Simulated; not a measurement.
# BHBr (quartet): PBE, r2SCAN, PBE0, B3LYP over vertical spin and charge gaps and displaced geometries, cc-pVDZ

How well do these functionals follow the top wave-function level for BHBr (quartet) over vertical spin and charge gaps and displaced geometries?

Method: cc-pVDZ, all electrons in the functionals; program: unnamed code, Gaussian basis.

The runs, in order: PBE, r2SCAN, PBE0, B3LYP, at charge 0, quartet; charge 0, doublet; charge 0, sextet; charge 1, triplet; charge 1, quintet; displaced geometry v1; displaced geometry v2.

35 further runs of the same task are left out: 6 for a known fault of the program, 12 that didn't finish, 17 set aside as unsound or not needed. Runs told in other sessions of the task aren't counted.

### 1 The geometry

The geometry is a PBE0/def2-TZVP stationary point (not a proven minimum). No spin-orbit coupling is included. The filled d shell of Br may be among the frozen orbitals whatever the setting's name suggests.

3 atoms, charge 0, spin multiplicity 4.

Atoms are counted from 1 here; the program's logs count them from 0.

Bond lengths: B1–Br2 1.977 Å, B1–H3 1.279 Å. Angles: Br2–B1–H3 79.0°.

No dispersion term is added. B3LYP takes the VWN-RPA correlation.

The geometry shown and the zero of energy belong to the point charge 0, quartet. The yardstick, UCCSDT(Q), and other wave-function levels (R restricted, U unrestricted, valence and pair active spaces) come from earlier runs.

### 2 PBE, charge 0, quartet

in.yaml reads:

```yaml
crystal:
  periodic: [false, false, false]
  atoms:
    - {symbol: B, position_ang: [0.000000, -0.188124, 1.715115]}
    - {symbol: Br, position_ang: [0.000000, 0.011759, -0.252218]}
    - {symbol: H, position_ang: [0.000000, 1.085637, 1.598465]}
basis:
  gaussian: {orbitals: cc-pVDZ}
magnetization: {spin_polarized: true, initial_magnetization: 3}
hamiltonian: {xc: {name: PBE}}
output: {orbitals: {seedname: orbitals}}
```

Started as:

```console
dft run in.yaml --threads 1 --pin off --events-out ev --progress --plain --max-ram 2393MiB
```

The program printed, shortened:

```text
Functional definition: PBE
  name "PBE"
  cite "Perdew, Burke & Ernzerhof, Phys. Rev. Lett. 77, 3865 (1996) doi:10.1103/PhysRevLett.77.3865"
  parent pbe
[...]
572 factors; their error is unknown
[...]
mean field -70720.50601345 eV, -2598.9306599135 hartree, gradient 2.1e-5 eV, S^2 3.753259; 3 other end points of the search recorded, 0 dependent functions left out
reference -70720.50604022 eV, -2598.9306608973 hartree; 22, 19 occupied and 24, 27 virtual orbitals, 572 factors
Total energy: -70720.50604022 eV, -2598.9306608973 hartree
```

Wall time 1.2 s (1 thread of INTEL XEON PLATINUM 8581C at 2.10GHz, shared host).

From the report: ⟨S²⟩ of the determinant 3.753 (pure quartet: 3.75).

### 3 PBE, charge 0, doublet

Edit in.yaml of step 2 so:

```diff
@@ -8,3 +8,3 @@
   gaussian: {orbitals: cc-pVDZ}
-magnetization: {spin_polarized: true, initial_magnetization: 3}
+magnetization: {spin_polarized: true, initial_magnetization: 1}
 hamiltonian: {xc: {name: PBE}}
```

Launched as before.

The program printed, shortened:

```text
Functional definition: PBE
  name "PBE"
  cite "Perdew, Burke & Ernzerhof, Phys. Rev. Lett. 77, 3865 (1996) doi:10.1103/PhysRevLett.77.3865"
  parent pbe
[...]
572 factors; their error is unknown
[...]
mean field -70723.62660456 eV, -2599.0453395218 hartree, gradient 2.5e-5 eV, S^2 0.753855; 0 other end points of the search recorded, 0 dependent functions left out
reference -70723.62662926 eV, -2599.0453404293 hartree; 21, 20 occupied and 25, 26 virtual orbitals, 572 factors
Total energy: -70723.62662926 eV, -2599.0453404293 hartree
```

It took 0.63 s on 1 thread of INTEL XEON PLATINUM 8581C at 2.10GHz, shared host.

From the report: ⟨S²⟩ of the determinant 0.754 (pure doublet: 0.75).

From charge 0, quartet: -72.0 kcal/mol.

### 4 PBE, charge 0, sextet

Edit in.yaml of step 3 so:

```diff
@@ -8,3 +8,3 @@
   gaussian: {orbitals: cc-pVDZ}
-magnetization: {spin_polarized: true, initial_magnetization: 1}
+magnetization: {spin_polarized: true, initial_magnetization: 5}
 hamiltonian: {xc: {name: PBE}}
```

Launched as before.

The program printed, shortened:

```text
Functional definition: PBE
  name "PBE"
  cite "Perdew, Burke & Ernzerhof, Phys. Rev. Lett. 77, 3865 (1996) doi:10.1103/PhysRevLett.77.3865"
  parent pbe
[...]
572 factors; their error is unknown
[...]
mean field -70712.25700513 eV, -2598.6275144492 hartree, gradient 1.5e-5 eV, S^2 8.752375; 4 other end points of the search recorded, 0 dependent functions left out
reference -70712.25703189 eV, -2598.6275154327 hartree; 23, 18 occupied and 23, 28 virtual orbitals, 572 factors
Total energy: -70712.25703189 eV, -2598.6275154327 hartree
```

Run time: 1.5 s. Hardware: 1 thread of INTEL XEON PLATINUM 8581C at 2.10GHz, shared host.

From the report: ⟨S²⟩ of the determinant 8.752 (pure sextet: 8.75).

From charge 0, quartet: +190.2 kcal/mol.

### 5 PBE, charge 1, triplet

Edit in.yaml of step 4 so:

```diff
@@ -8,3 +8,4 @@
   gaussian: {orbitals: cc-pVDZ}
-magnetization: {spin_polarized: true, initial_magnetization: 5}
+total_charge: 1
+magnetization: {spin_polarized: true, initial_magnetization: 2}
 hamiltonian: {xc: {name: PBE}}
```

Launched as before.

The program printed, shortened:

```text
Functional definition: PBE
  name "PBE"
  cite "Perdew, Burke & Ernzerhof, Phys. Rev. Lett. 77, 3865 (1996) doi:10.1103/PhysRevLett.77.3865"
  parent pbe
[...]
572 factors; their error is unknown
[...]
mean field -70713.21081509 eV, -2598.6625663187 hartree, gradient 1.0e-5 eV, S^2 2.004271; 3 other end points of the search recorded, 0 dependent functions left out
reference -70713.21084084 eV, -2598.6625672649 hartree; 21, 19 occupied and 25, 27 virtual orbitals, 572 factors
Total energy: -70713.21084084 eV, -2598.6625672649 hartree
```

Run time: 1.3 s. Hardware: 1 thread of INTEL XEON PLATINUM 8581C at 2.10GHz, shared host.

From the report: ⟨S²⟩ of the determinant 2.004 (pure triplet: 2.00).

From charge 0, quartet: +168.2 kcal/mol.

### 6 PBE, charge 1, quintet

Edit in.yaml of step 5 so:

```diff
@@ -9,3 +9,3 @@
 total_charge: 1
-magnetization: {spin_polarized: true, initial_magnetization: 2}
+magnetization: {spin_polarized: true, initial_magnetization: 4}
 hamiltonian: {xc: {name: PBE}}
```

Launched as before.

The program printed, shortened:

```text
Functional definition: PBE
  name "PBE"
  cite "Perdew, Burke & Ernzerhof, Phys. Rev. Lett. 77, 3865 (1996) doi:10.1103/PhysRevLett.77.3865"
  parent pbe
[...]
572 factors; their error is unknown
[...]
mean field -70708.38034917 eV, -2598.4850499703 hartree, gradient 2.2e-5 eV, S^2 6.002764; 4 other end points of the search recorded, 0 dependent functions left out
reference -70708.38037732 eV, -2598.4850510050 hartree; 22, 18 occupied and 24, 28 virtual orbitals, 572 factors
Total energy: -70708.38037732 eV, -2598.4850510050 hartree
```

It took 1.4 s on 1 thread of INTEL XEON PLATINUM 8581C at 2.10GHz, shared host.

From the report: ⟨S²⟩ of the determinant 6.003 (pure quintet: 6.00).

From charge 0, quartet: +279.6 kcal/mol.

### 7 PBE, displaced geometry v1

in.yaml reads:

```yaml
crystal:
  periodic: [false, false, false]
  atoms:
    - {symbol: B, position_ang: [0.000208, -0.174536, 1.725421]}
    - {symbol: Br, position_ang: [-0.000625, 0.009204, -0.253065]}
    - {symbol: H, position_ang: [0.047339, 1.142392, 1.555005]}
basis:
  gaussian: {orbitals: cc-pVDZ}
magnetization: {spin_polarized: true, initial_magnetization: 3}
hamiltonian: {xc: {name: PBE}}
output: {orbitals: {seedname: orbitals}}
```

Same command.

The program printed, shortened:

```text
Functional definition: PBE
  name "PBE"
  cite "Perdew, Burke & Ernzerhof, Phys. Rev. Lett. 77, 3865 (1996) doi:10.1103/PhysRevLett.77.3865"
  parent pbe
[...]
572 factors; their error is unknown
[...]
mean field -70720.50658771 eV, -2598.9306810173 hartree, gradient 2.2e-5 eV, S^2 3.753172; 3 other end points of the search recorded, 0 dependent functions left out
reference -70720.50661457 eV, -2598.9306820044 hartree; 22, 19 occupied and 24, 27 virtual orbitals, 572 factors
Total energy: -70720.50661457 eV, -2598.9306820044 hartree
```

It took 1.2 s on 1 thread of INTEL XEON PLATINUM 8581C at 2.10GHz, shared host.

From the report: ⟨S²⟩ of the determinant 3.753 (pure quartet: 3.75).

From charge 0, quartet: 0.0 kcal/mol.

### 8 PBE, displaced geometry v2

in.yaml reads:

```yaml
crystal:
  periodic: [false, false, false]
  atoms:
    - {symbol: B, position_ang: [0.144599, -0.195155, 1.704977]}
    - {symbol: Br, position_ang: [-0.020275, 0.013102, -0.250762]}
    - {symbol: H, position_ang: [0.056345, 1.054556, 1.591741]}
basis:
  gaussian: {orbitals: cc-pVDZ}
magnetization: {spin_polarized: true, initial_magnetization: 3}
hamiltonian: {xc: {name: PBE}}
output: {orbitals: {seedname: orbitals}}
```

Launched as before.

The program printed, shortened:

```text
Functional definition: PBE
  name "PBE"
  cite "Perdew, Burke & Ernzerhof, Phys. Rev. Lett. 77, 3865 (1996) doi:10.1103/PhysRevLett.77.3865"
  parent pbe
[...]
572 factors; their error is unknown
[...]
mean field -70720.49185651 eV, -2598.9301396558 hartree, gradient 1.9e-5 eV, S^2 3.753310; 3 other end points of the search recorded, 0 dependent functions left out
reference -70720.49188332 eV, -2598.9301406408 hartree; 22, 19 occupied and 24, 27 virtual orbitals, 572 factors
Total energy: -70720.49188332 eV, -2598.9301406408 hartree
```

Run time: 1.3 s. Hardware: 1 thread of INTEL XEON PLATINUM 8581C at 2.10GHz, shared host.

From the report: ⟨S²⟩ of the determinant 3.753 (pure quartet: 3.75).

From charge 0, quartet: +0.3 kcal/mol.

### 9 r2SCAN, charge 0, quartet

in.yaml reads:

```yaml
crystal:
  periodic: [false, false, false]
  atoms:
    - {symbol: B, position_ang: [0.000000, -0.188124, 1.715115]}
    - {symbol: Br, position_ang: [0.000000, 0.011759, -0.252218]}
    - {symbol: H, position_ang: [0.000000, 1.085637, 1.598465]}
basis:
  gaussian: {orbitals: cc-pVDZ}
magnetization: {spin_polarized: true, initial_magnetization: 3}
hamiltonian: {xc: {name: r2SCAN}}
```

Same command.

The program printed, shortened:

```text
Functional definition: r2SCAN
  name "r2SCAN"
  cite "Furness, Kaplan, Ning, Perdew & Sun, J. Phys. Chem. Lett. 11, 8208 (2020) doi:10.1021/acs.jpclett.0c02405"
  cite "Furness, Kaplan, Ning, Perdew & Sun, J. Phys. Chem. Lett. 11, 9248 (2020) doi:10.1021/acs.jpclett.0c03077"
  parent r2scan
[...]
572 factors; their error is unknown
[...]
mean field -70731.50853861 eV, -2599.3349952555 hartree, gradient 4.6e-5 eV, S^2 3.756255; 3 other end points of the search recorded, 0 dependent functions left out
reference -70731.50854658 eV, -2599.3349955483 hartree; 22, 19 occupied and 24, 27 virtual orbitals, 572 factors
Total energy: -70731.50854658 eV, -2599.3349955483 hartree
```

Run time: 3.1 s. Hardware: 1 thread of INTEL XEON PLATINUM 8581C at 2.10GHz, shared host.

From the report: ⟨S²⟩ of the determinant 3.756 (pure quartet: 3.75).

### 10 r2SCAN, charge 0, doublet

Edit in.yaml of step 9 so:

```diff
@@ -8,3 +8,3 @@
   gaussian: {orbitals: cc-pVDZ}
-magnetization: {spin_polarized: true, initial_magnetization: 3}
+magnetization: {spin_polarized: true, initial_magnetization: 1}
 hamiltonian: {xc: {name: r2SCAN}}
```

The command is unchanged.

The program printed, shortened:

```text
Functional definition: r2SCAN
  name "r2SCAN"
  cite "Furness, Kaplan, Ning, Perdew & Sun, J. Phys. Chem. Lett. 11, 8208 (2020) doi:10.1021/acs.jpclett.0c02405"
  cite "Furness, Kaplan, Ning, Perdew & Sun, J. Phys. Chem. Lett. 11, 9248 (2020) doi:10.1021/acs.jpclett.0c03077"
  parent r2scan
[...]
572 factors; their error is unknown
[...]
mean field -70734.46200847 eV, -2599.4435332708 hartree, gradient 2.2e-5 eV, S^2 0.756397; 0 other end points of the search recorded, 0 dependent functions left out
reference -70734.46201606 eV, -2599.4435335500 hartree; 21, 20 occupied and 25, 26 virtual orbitals, 572 factors
Total energy: -70734.46201606 eV, -2599.4435335500 hartree
```

It took 1.8 s on 1 thread of INTEL XEON PLATINUM 8581C at 2.10GHz, shared host.

From the report: ⟨S²⟩ of the determinant 0.756 (pure doublet: 0.75).

From charge 0, quartet: -68.1 kcal/mol.

### 11 r2SCAN, charge 0, sextet

Edit in.yaml of step 10 so:

```diff
@@ -8,3 +8,3 @@
   gaussian: {orbitals: cc-pVDZ}
-magnetization: {spin_polarized: true, initial_magnetization: 1}
+magnetization: {spin_polarized: true, initial_magnetization: 5}
 hamiltonian: {xc: {name: r2SCAN}}
```

The command is unchanged.

The program printed, shortened:

```text
Functional definition: r2SCAN
  name "r2SCAN"
  cite "Furness, Kaplan, Ning, Perdew & Sun, J. Phys. Chem. Lett. 11, 8208 (2020) doi:10.1021/acs.jpclett.0c02405"
  cite "Furness, Kaplan, Ning, Perdew & Sun, J. Phys. Chem. Lett. 11, 9248 (2020) doi:10.1021/acs.jpclett.0c03077"
  parent r2scan
[...]
572 factors; their error is unknown
[...]
mean field -70723.24036392 eV, -2599.0311454398 hartree, gradient 1.8e-5 eV, S^2 8.755867; 4 other end points of the search recorded, 0 dependent functions left out
reference -70723.24037238 eV, -2599.0311457509 hartree; 23, 18 occupied and 23, 28 virtual orbitals, 572 factors
Total energy: -70723.24037238 eV, -2599.0311457509 hartree
```

Wall time 4 s (1 thread of INTEL XEON PLATINUM 8581C at 2.10GHz, shared host).

From the report: ⟨S²⟩ of the determinant 8.756 (pure sextet: 8.75).

From charge 0, quartet: +190.7 kcal/mol.

### 12 r2SCAN, charge 1, triplet

Edit in.yaml of step 11 so:

```diff
@@ -8,3 +8,5 @@
   gaussian: {orbitals: cc-pVDZ}
-magnetization: {spin_polarized: true, initial_magnetization: 5}
+total_charge: 1
+magnetization: {spin_polarized: true, initial_magnetization: 2}
 hamiltonian: {xc: {name: r2SCAN}}
+output: {forces: true}
```

The command is unchanged.

The program printed:

```text
Functional definition: r2SCAN
  name "r2SCAN"
  cite "Furness, Kaplan, Ning, Perdew & Sun, J. Phys. Chem. Lett. 11, 8208 (2020) doi:10.1021/acs.jpclett.0c02405"
  cite "Furness, Kaplan, Ning, Perdew & Sun, J. Phys. Chem. Lett. 11, 9248 (2020) doi:10.1021/acs.jpclett.0c03077"
  parent r2scan
  parameter k0 = 0.174
  parameter k1 = 0.065
  parameter a1 = 4.9479
  exchange = r2scan_x(k0 = k0, k1 = k1, a1 = a1)
  correlation = r2scan_c
572 factors; their error is unknown
mean field evaluation 1: about -70723.1539 eV, gradient 1.1e1 eV
mean field evaluation 2: about -70723.6731 eV, gradient 8.0e0 eV
mean field evaluation 4: about -70724.0310 eV, gradient 5.1e-1 eV
mean field evaluation 8: about -70724.0065 eV, gradient 1.3e-2 eV
mean field evaluation 16: about -70722.0470 eV, gradient 6.9e0 eV
mean field -70724.00646371 eV, -2599.0592990880 hartree, gradient 8.2e-5 eV, S^2 2.007588; 3 other end points of the search recorded, 0 dependent functions left out
the calculation of the forces begins
reference -70724.00647172 eV, -2599.0592993824 hartree; 21, 19 occupied and 25, 27 virtual orbitals, 572 factors
Total energy: -70724.00647172 eV, -2599.0592993824 hartree
Atom 0 at     0.000000    -0.188124     1.715115 Å, force    -0.000000     0.491822    -1.508112 eV/Å
Atom 1 at     0.000000     0.011759    -0.252218 Å, force    -0.000000    -0.478992     0.909917 eV/Å
Atom 2 at     0.000000     1.085637     1.598465 Å, force    -0.000000    -0.012829     0.598196 eV/Å
Dipole moment:     0.000000     0.059404     0.696211 e Å
```

It took 3.3 s on 1 thread of INTEL XEON PLATINUM 8581C at 2.10GHz, shared host.

From the report: ⟨S²⟩ of the determinant 2.008 (pure triplet: 2.00).

From charge 0, quartet: +173.0 kcal/mol.

[end of part 1 of 3]

Hardware used for the timed runs behind this: one thread of Intel Xeon Platinum 8581C. The machines were shared, and the program was a development build.
